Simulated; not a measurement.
**AlAs+ (quartet): one geometry, many settings at distance Al1–As2 = 2.315 Å**

What do other methods and options give for AlAs+ (quartet) at this geometry, and how long do they take?

Method: the settings change from run to run; program: unnamed code, Gaussian basis.

16 further runs of the same task are left out: 2 for a known fault of the program, 13 that didn't finish, 1 set aside as unsound or not needed.

## (1) The geometry

The geometry derives from a PBE0/def2-TZVP stationary point (not a proven minimum). One bond is set to the value named and the two fragments are kept rigid. No spin-orbit coupling is included. The filled d shell of As may be among the frozen orbitals whatever the setting's name suggests; the logs give the count.

2 atoms, charge 1, spin multiplicity 4.

Atoms are counted from 1 here; the program's logs count them from 0.

Bond lengths: Al1–As2 2.315 Å.

Geometry (Å):

```xyz
2

Al    0.0000    0.0000    0.0000
As    0.0000    0.0000    2.3150
```

## (2) MP2 on ROHF/6-31G*

The input, in.yaml:

```yaml
crystal:
  periodic: [false, false, false]
  atoms:
    - {symbol: Al, position_ang: [0.000000, 0.000000, 0.000000]}
    - {symbol: As, position_ang: [0.000000, 0.000000, 2.315000]}
basis:
  gaussian: {orbitals: "6-31G*", fitting: {mean_field: def2-universal-jkfit}}
total_charge: 1
magnetization: {spin_polarized: false, initial_magnetization: 3}
correlation: {method: mp2, electrons: outside_noble_gas}
```

Run with:

```bash
$ dft run in.yaml --threads 1 --pin off --events-out ev --progress --plain --max-ram 2393MiB
```

Output:

```text
Functional definition: HF
  name "HF"
  cite "Fock, Z. Phys. 61, 126 (1930) doi:10.1007/BF01340294"
  parent pbe
  exchange = exact_x
  correlation = 0
394 factors; integrals over basis functions are off by at most 6.1e-3 eV
mean field evaluation 1: about -67362.3635 eV, gradient 1.1e1 eV
mean field evaluation 2: about -67362.6847 eV, gradient 8.1e0 eV
mean field evaluation 4: about -67362.8793 eV, gradient 3.7e-1 eV
mean field evaluation 8: about -67362.8876 eV, gradient 2.0e-6 eV
mean field evaluation 16: about -67362.8844 eV, gradient 2.5e-1 eV
mean field -67362.88755081 eV, -2475.5404572870 hartree, gradient 2.0e-6 eV, S^2 3.750000; 2 other end points of the search recorded, 0 dependent functions left out
19 core orbitals not correlated: weight in the atoms' cores, before any rotation towards them, 1.000 or more for the frozen orbitals, at most 0.000 for the correlated occupied ones
reference -67362.88755081 eV, -2475.5404572870 hartree; 5, 2 occupied and 30, 33 virtual orbitals, 394 factors
second order -2.55038932 eV of doubles, -0.09929999 eV of singles
Total energy: -67365.53724012 eV, -2475.6378315731 hartree
```

Run time: 0.75 s. Hardware: 1 thread of Arm Neoverse V2, shared host.

## (3) MRCISD+Q(3,4)/cc-pVDZ

The input, in.yaml:

```yaml
crystal:
  periodic: [false, false, false]
  atoms:
    - {symbol: Al, position_ang: [0.000000, 0.000000, 0.000000]}
    - {symbol: As, position_ang: [0.000000, 0.000000, 2.315000]}
basis:
  gaussian: {orbitals: cc-pVDZ}
total_charge: 1
magnetization: {spin_polarized: false, initial_magnetization: 3}
hamiltonian: {pseudopotentials: {relativity: scalar}}
correlation: {method: fic_mrcisd_q, electrons: outside_noble_gas, active_space: {window: {electrons: 3, orbitals: 4}, states: [{multiplicity: 4, weights: [1, 0.5, 1, 1]}], root: 3}}
scf: {lower_state_search: off}
```

The command is unchanged.

Output (excerpt; [...] marks lines left out):

```text
Functional definition: HF
  name "HF"
  cite "Fock, Z. Phys. 61, 126 (1930) doi:10.1007/BF01340294"
  parent pbe
[...]
849 factors; integrals over basis functions are off by at most 1.7e-7 eV
[...]
mean field -67909.23750727 eV, -2495.6184478577 hartree, gradient 9.0e-6 eV, S^2 3.750000; 0 other end points of the search recorded, 0 dependent functions left out
reference -67909.23750727 eV, -2495.6184478577 hartree; 24, 21 occupied and 21, 24 virtual orbitals, 849 factors
state -67908.84262665 eV, -2495.6039362627 hartree
state -67905.04542227 eV, -2495.4643915756 hartree
state -67904.89971188 eV, -2495.4590368175 hartree
state -67904.45388716 eV, -2495.4426530612 hartree
contracted CI cycle   1: correlation 0.00000000 eV, 0.0000000000 hartree, residual 1.11e1 eV
contracted CI cycle   2: correlation -3.23054034 eV, -0.1187201676 hartree, residual 1.96e0 eV
[...]
contracted CI cycle   8: correlation -3.41367920 eV, -0.1254503967 hartree, residual 6.40e-2 eV
contracted CI cycle   9: correlation -3.41385589 eV, -0.1254568898 hartree, residual 2.82e-2 eV
contracted CI cycle  10: correlation -3.41388930 eV, -0.1254581178 hartree, residual 1.19e-2 eV
contracted CI cycle  11: correlation -3.41389559 eV, -0.1254583489 hartree, residual 5.57e-3 eV
contracted CI cycle  12: correlation -3.41389676 eV, -0.1254583919 hartree, residual 2.23e-3 eV
contracted CI cycle  13: correlation -3.41389697 eV, -0.1254583995 hartree, residual 8.90e-4 eV
contracted CI cycle  14: correlation -3.41389700 eV, -0.1254584006 hartree, residual 3.45e-4 eV
contracted CI cycle  15: correlation -3.41389700 eV, -0.1254584008 hartree, residual 1.31e-4 eV
state -67904.45388716 eV, -2495.4426530612 hartree; corrected -67908.84403438 eV, -2495.6039879957 hartree
Total energy: -67908.84403438 eV, -2495.6039879957 hartree
Relativity: scalar
Checks for a lower state left out: stability, starts, cluster_reference, orbital_swaps, neighbouring_geometries, increment
```

Run time: 2.1 s. Hardware: 1 thread of Arm Neoverse V2, shared host.

From the report: 3 determinants; active occupations (of the averaged states) 0.86, 0.71, 0.71, 0.71.

## (4) MRCISD+Q(relaxed)(3,5)/cc-pVDZ

The input, in.yaml:

```yaml
crystal:
  periodic: [false, false, false]
  atoms:
    - {symbol: Al, position_ang: [0.000000, 0.000000, 0.000000]}
    - {symbol: As, position_ang: [0.000000, 0.000000, 2.315000]}
basis:
  gaussian: {orbitals: cc-pVDZ}
total_charge: 1
magnetization: {spin_polarized: false, initial_magnetization: 3}
correlation: {method: fic_mrcisd_q_relaxed, electrons: outside_noble_gas, active_space: {window: {electrons: 3, orbitals: 5}}}
```

Same command.

Output (excerpt; [...] marks lines left out):

```text
Functional definition: HF
  name "HF"
  cite "Fock, Z. Phys. 61, 126 (1930) doi:10.1007/BF01340294"
  parent pbe
[...]
511 factors; integrals over basis functions are off by at most 6.8e-4 eV
[...]
mean field -67370.43687025 eV, -2475.8178896594 hartree, gradient 3.0e-6 eV, S^2 3.750000; 2 other end points of the search recorded, 0 dependent functions left out
reference -67370.43687025 eV, -2475.8178896594 hartree; 24, 21 occupied and 21, 24 virtual orbitals, 511 factors
state -67370.52916971 eV, -2475.8212816020 hartree
contracted CI cycle   1: correlation 0.00000000 eV, 0.0000000000 hartree, residual 1.06e1 eV
contracted CI cycle   2: correlation -2.89520533 eV, -0.1063968336 hartree, residual 1.91e0 eV
contracted CI cycle   3: correlation -3.01320541 eV, -0.1107332564 hartree, residual 6.17e-1 eV
contracted CI cycle   4: correlation -3.02921494 eV, -0.1113215957 hartree, residual 2.52e-1 eV
contracted CI cycle   5: correlation -3.03163770 eV, -0.1114106304 hartree, residual 8.77e-2 eV
contracted CI cycle   6: correlation -3.03191875 eV, -0.1114209591 hartree, residual 3.27e-2 eV
contracted CI cycle   7: correlation -3.03196135 eV, -0.1114225244 hartree, residual 1.27e-2 eV
contracted CI cycle   8: correlation -3.03196787 eV, -0.1114227641 hartree, residual 5.38e-3 eV
contracted CI cycle   9: correlation -3.03196892 eV, -0.1114228026 hartree, residual 1.93e-3 eV
contracted CI cycle  10: correlation -3.03196905 eV, -0.1114228075 hartree, residual 6.27e-4 eV
state -67370.52916971 eV, -2475.8212816020 hartree; corrected -67373.88106356 eV, -2475.9444614292 hartree
Total energy: -67373.88106356 eV, -2475.9444614292 hartree
```

Wall time 3.3 s (1 thread of Arm Neoverse V2, shared host).

From the report: 3 determinants; active occupations 1.00, 1.00, 1.00, 0.00, 0.00.

## (5) CASCI(5,4)/cc-pVDZ

in.yaml, as its differences from that of step 4:

```diff
@@ -9,2 +9,3 @@
 magnetization: {spin_polarized: false, initial_magnetization: 3}
-correlation: {method: fic_mrcisd_q_relaxed, electrons: outside_noble_gas, active_space: {window: {electrons: 3, orbitals: 5}}}
+correlation: {active_space: {window: {electrons: 5, orbitals: 4}, fixed_orbitals: true}}
+output: {forces: true}
```

Launched as before.

Output (excerpt; [...] marks lines left out):

```text
Functional definition: HF
  name "HF"
  cite "Fock, Z. Phys. 61, 126 (1930) doi:10.1007/BF01340294"
  parent pbe
[...]
511 factors; integrals over basis functions are off by at most 6.8e-4 eV
[...]
mean field -67370.43687025 eV, -2475.8178896594 hartree, gradient 3.0e-6 eV, S^2 3.750000; 2 other end points of the search recorded, 0 dependent functions left out
reference -67370.43687025 eV, -2475.8178896594 hartree; 24, 21 occupied and 21, 24 virtual orbitals, 511 factors
state -67370.43687025 eV, -2475.8178896594 hartree
[...]
Total energy: -67370.43687025 eV, -2475.8178896594 hartree
Atom 0 at     0.000000     0.000000     0.000000 Å, force    -0.000000     0.000000    -2.018791 eV/Å
Atom 1 at     0.000000     0.000000     2.315000 Å, force     0.000000    -0.000000     2.018791 eV/Å
Dipole moment:     0.000000     0.000000    -1.078214 e Å
```

It took 0.9 s on 1 thread of Arm Neoverse V2, shared host.

From the report: 2 determinants; active occupations 2.00, 1.00, 1.00, 1.00. With so small a space the active step adds no correlation: the energy is the mean field's.

## (6) BCCD(T)/6-31G

The input, in.yaml:

```yaml
crystal:
  periodic: [false, false, false]
  atoms:
    - {symbol: Al, position_ang: [0.000000, 0.000000, 0.000000]}
    - {symbol: As, position_ang: [0.000000, 0.000000, 2.315000]}
basis:
  gaussian: {orbitals: 6-31G}
total_charge: 1
magnetization: {spin_polarized: false, initial_magnetization: 3}
hamiltonian: {xc: {name: PBE}}
correlation: {method: bccd_t, electrons: outside_noble_gas}
```

Same command.

Output (excerpt; [...] marks lines left out):

```text
Functional definition: PBE
  name "PBE"
  cite "Perdew, Burke & Ernzerhof, Phys. Rev. Lett. 77, 3865 (1996) doi:10.1103/PhysRevLett.77.3865"
  parent pbe
[...]
388 factors; integrals over basis functions are off by at most 3.7e-4 eV
[...]
mean field -67405.67434019 eV, -2477.1128427949 hartree, gradient 4.6e-6 eV, S^2 3.750000; 0 other end points of the search recorded, 0 dependent functions left out
19 core orbitals not correlated: weight in the atoms' cores, before any rotation towards them, 0.999 or more for the frozen orbitals, at most 0.000 for the correlated occupied ones
reference -67360.69929957 eV, -2475.4600405372 hartree; 5, 2 occupied and 18, 21 virtual orbitals, 388 factors
second order -1.42744108 eV of doubles, -0.25093000 eV of singles
cycle   1  -1.91636087 eV  change   -2.4e-1 eV  update   7.3e-2
[...]
cycle  11  -2.09885215 eV  change    2.9e-6 eV  update   3.7e-6
perturbative correction -0.04497890 eV, -0.0016529439 hartree
Total energy: -67362.84313061 eV, -2475.5388248749 hartree
```

Run time: 1.4 s. Hardware: 1 thread of Arm Neoverse V2, shared host.

From the report: correlation -2.1438 eV; largest double amplitude 0.08.

## (7) MRCISD+Q(3,8)/cc-pVDZ

The input, in.yaml:

```yaml
crystal:
  periodic: [false, false, false]
  atoms:
    - {symbol: Al, position_ang: [0.000000, 0.000000, 0.000000]}
    - {symbol: As, position_ang: [0.000000, 0.000000, 2.315000]}
basis:
  gaussian: {orbitals: cc-pVDZ}
total_charge: 1
magnetization: {spin_polarized: false, initial_magnetization: 3}
correlation: {method: fic_mrcisd_q, electrons: outside_noble_gas, active_space: {window: {electrons: 3, orbitals: 8}}}
accuracy: high
```

The command is unchanged.

Output (excerpt; [...] marks lines left out):

```text
Functional definition: HF
  name "HF"
  cite "Fock, Z. Phys. 61, 126 (1930) doi:10.1007/BF01340294"
  parent pbe
[...]
837 factors; integrals over basis functions are off by at most 4.5e-9 eV
[...]
mean field -67370.43690089 eV, -2475.8178907854 hartree, gradient 3.9e-8 eV, S^2 3.750000; 2 other end points of the search recorded, 0 dependent functions left out
reference -67370.43690089 eV, -2475.8178907854 hartree; 24, 21 occupied and 21, 24 virtual orbitals, 837 factors
state -67370.69263823 eV, -2475.8272889592 hartree
contracted CI cycle   1: correlation 0.00000000 eV, 0.0000000000 hartree, residual 1.02e1 eV
contracted CI cycle   2: correlation -2.68022439 eV, -0.0984964297 hartree, residual 2.56e0 eV
contracted CI cycle   3: correlation -2.87112912 eV, -0.1055120489 hartree, residual 9.66e-1 eV
[...]
contracted CI cycle   8: correlation -2.90703282 eV, -0.1068314858 hartree, residual 7.60e-3 eV
contracted CI cycle   9: correlation -2.90703456 eV, -0.1068315496 hartree, residual 2.94e-3 eV
contracted CI cycle  10: correlation -2.90703481 eV, -0.1068315589 hartree, residual 1.06e-3 eV
contracted CI cycle  11: correlation -2.90703484 eV, -0.1068315600 hartree, residual 3.47e-4 eV
contracted CI cycle  12: correlation -2.90703485 eV, -0.1068315602 hartree, residual 1.19e-4 eV
contracted CI cycle  13: correlation -2.90703485 eV, -0.1068315602 hartree, residual 3.86e-5 eV
contracted CI cycle  14: correlation -2.90703485 eV, -0.1068315602 hartree, residual 1.30e-5 eV
contracted CI cycle  15: correlation -2.90703485 eV, -0.1068315602 hartree, residual 4.85e-6 eV
contracted CI cycle  16: correlation -2.90703485 eV, -0.1068315602 hartree, residual 1.81e-6 eV
state -67370.69263823 eV, -2475.8272889592 hartree; corrected -67373.89077605 eV, -2475.9448183564 hartree
Total energy: -67373.89077605 eV, -2475.9448183564 hartree
```

It took 8 s on 1 thread of Arm Neoverse V2, shared host.

From the report: 17 determinants; active occupations 0.99, 0.99, 0.99, 0.00, 0.00, 0.00, 0.00, 0.00.

## (8) CCSDT on UHF/6-31G*

The input, in.yaml:

```yaml
crystal:
  periodic: [false, false, false]
  atoms:
    - {symbol: Al, position_ang: [0.000000, 0.000000, 0.000000]}
    - {symbol: As, position_ang: [0.000000, 0.000000, 2.315000]}
basis:
  gaussian: {orbitals: "6-31G*"}
total_charge: 1
magnetization: {spin_polarized: true, initial_magnetization: 3}
correlation: {method: ccsdt, electrons: outside_noble_gas}
```

The command is unchanged.

Output (excerpt; [...] marks lines left out):

```text
Functional definition: HF
  name "HF"
  cite "Fock, Z. Phys. 61, 126 (1930) doi:10.1007/BF01340294"
  parent pbe
[...]
805 factors; integrals over basis functions are off by at most 1.1e-7 eV
[...]
mean field -67363.08518155 eV, -2475.5477200829 hartree, gradient 3.4e-6 eV, S^2 3.781203; 1 other end points of the search recorded, 0 dependent functions left out
determinant -67363.08518155 eV, -2475.5477200829 hartree, with singles and doubles -67366.21804802 eV, -2475.6628508022 hartree
determinant -67360.01804753 eV, -2475.4350049865 hartree, with singles and doubles -67363.04729057 eV, -2475.5463276151 hartree
19 core orbitals not correlated: weight in the atoms' cores, before any rotation towards them, 1.000 or more for the frozen orbitals, at most 0.000 for the correlated occupied ones
reference -67363.08518155 eV, -2475.5477200829 hartree; 5, 2 occupied and 30, 33 virtual orbitals, 805 factors
second order -2.43825365 eV of doubles, -0.00000000 eV of singles
cycle   1  -2.89227275 eV  change   -4.5e-1 eV  update   7.7e-2
[...]
cycle  16  -3.26415462 eV  change    1.3e-8 eV  update   3.2e-7
Total energy: -67366.34933617 eV, -2475.6676755525 hartree
```

Wall time 4.2 s (1 thread of Arm Neoverse V2, shared host).

From the report: ⟨S²⟩ of the determinant 3.781 (pure quartet: 3.75); correlation -3.2642 eV; T1 0.031; largest double amplitude 0.08.

## (9) MP2 on UHF/cc-pVDZ

The input, in.yaml:

```yaml
crystal:
  periodic: [false, false, false]
  atoms:
    - {symbol: Al, position_ang: [0.000000, 0.000000, 0.000000]}
    - {symbol: As, position_ang: [0.000000, 0.000000, 2.315000]}
basis:
  gaussian: {orbitals: cc-pVDZ}
total_charge: 1
magnetization: {spin_polarized: true, initial_magnetization: 3}
correlation: {method: mp2, electrons: outside_noble_gas}
output: {forces: true}
```

Same command.

Output (excerpt; [...] marks lines left out):

```text
Functional definition: HF
  name "HF"
  cite "Fock, Z. Phys. 61, 126 (1930) doi:10.1007/BF01340294"
  parent pbe
[...]
511 factors; integrals over basis functions are off by at most 6.8e-4 eV
[...]
mean field -67370.62210042 eV, -2475.8246967426 hartree, gradient 6.3e-6 eV, S^2 3.780321; 0 other end points of the search recorded, 0 dependent functions left out
19 core orbitals not correlated: weight in the atoms' cores, before any rotation towards them, 1.000 or more for the frozen orbitals, at most 0.000 for the correlated occupied ones
reference -67370.62210042 eV, -2475.8246967426 hartree; 5, 2 occupied and 21, 24 virtual orbitals, 511 factors
second order -2.41173109 eV of doubles, -0.00000000 eV of singles
[...]
Total energy: -67373.03383151 eV, -2475.9133262255 hartree
Atom 0 at     0.000000     0.000000     0.000000 Å, force    -0.000000     0.000000    -2.392051 eV/Å
Atom 1 at     0.000000     0.000000     2.315000 Å, force     0.000000    -0.000000     2.392051 eV/Å
Dipole moment:     0.000000     0.000000    -0.934018 e Å
```

It took 0.96 s on 1 thread of Arm Neoverse V2, shared host.

From the report: ⟨S²⟩ of the determinant 3.780 (pure quartet: 3.75).

## (10) CCSD on UHF/cc-pVDZ

in.yaml, as its differences from that of step 9:

```diff
@@ -9,3 +9,3 @@
 magnetization: {spin_polarized: true, initial_magnetization: 3}
-correlation: {method: mp2, electrons: outside_noble_gas}
-output: {forces: true}
+correlation: {method: ccsd, electrons: all}
+scf: {lower_state_search: off}
```

Same command.

Output (excerpt; [...] marks lines left out):

```text
Functional definition: HF
  name "HF"
  cite "Fock, Z. Phys. 61, 126 (1930) doi:10.1007/BF01340294"
  parent pbe
[...]
511 factors; integrals over basis functions are off by at most 6.8e-4 eV
[...]
mean field -67370.62210042 eV, -2475.8246967426 hartree, gradient 6.3e-6 eV, S^2 3.780321; 0 other end points of the search recorded, 0 dependent functions left out
reference -67370.62210042 eV, -2475.8246967426 hartree; 24, 21 occupied and 21, 24 virtual orbitals, 511 factors
second order -3.24685535 eV of doubles, -0.00000000 eV of singles
cycle   1  -3.63713150 eV  change   -3.9e-1 eV  update   7.2e-2
[...]
cycle  10  -3.88841123 eV  change   -3.1e-5 eV  update   1.9e-5
Total energy: -67374.51051165 eV, -2475.9675932197 hartree
Checks for a lower state left out: stability, starts, cluster_reference, orbital_swaps, neighbouring_geometries, increment
```

Run time: 1.8 s. Hardware: 1 thread of Arm Neoverse V2, shared host.

From the report: ⟨S²⟩ of the determinant 3.780 (pure quartet: 3.75); correlation -3.8884 eV; T1 0.012; largest double amplitude 0.07.

## (11) The runs in one table

Where basis and cores are those of an earlier FCI/cc-pVDZ run (-67373.8579 eV), and the state is the same kind, the miss against it is given.

| level | correlated | functions | energy (eV) | from FCI (meV) | time |
| --- | --- | --- | --- | --- | --- |
| MP2 on ROHF/6-31G* | outside noble gas | 54 | -67365.5372 |  | 0.75 s |
| MRCISD+Q(3,4)/cc-pVDZ (excited root 3 of an average, relativity set) | outside noble gas | 45 | -67908.8440 |  | 2.1 s |
| MRCISD+Q(relaxed)(3,5)/cc-pVDZ | outside noble gas | 45 | -67373.8811 | -23.2 | 3.3 s |
| CASCI(5,4)/cc-pVDZ |  | 45 | -67370.4369 | 3421.0 | 0.9 s |
| BCCD(T)/6-31G (on PBE orbitals) | outside noble gas | 42 | -67362.8431 |  | 1.4 s |
| MRCISD+Q(3,8)/cc-pVDZ | outside noble gas | 45 | -67373.8908 | -32.9 | 8 s |
| CCSDT on UHF/6-31G* | outside noble gas | 54 | -67366.3493 |  | 4.2 s |
| MP2 on UHF/cc-pVDZ | outside noble gas | 45 | -67373.0338 | 824.1 | 0.96 s |
| CCSD on UHF/cc-pVDZ | all | 45 | -67374.5105 |  | 1.8 s |

## (12) Results

| quantity | value |
| --- | --- |
| runs | 9 |
| quickest | MP2 on ROHF/6-31G*, 0.75 s |
| slowest | MRCISD+Q(3,8)/cc-pVDZ, 8 s |

**Reading.** Total energies in different bases, with other cores or another treatment of relativity can't be set against each other. MRCISD+Q(3,8)/cc-pVDZ took 11 times as long as MP2 on ROHF/6-31G*; the jobs differ in more than the method. Among the correlated runs with a miss given, it spans -33 to +824 meV. Hartree-Fock, CASSCF and CASCI lack dynamic correlation by design.
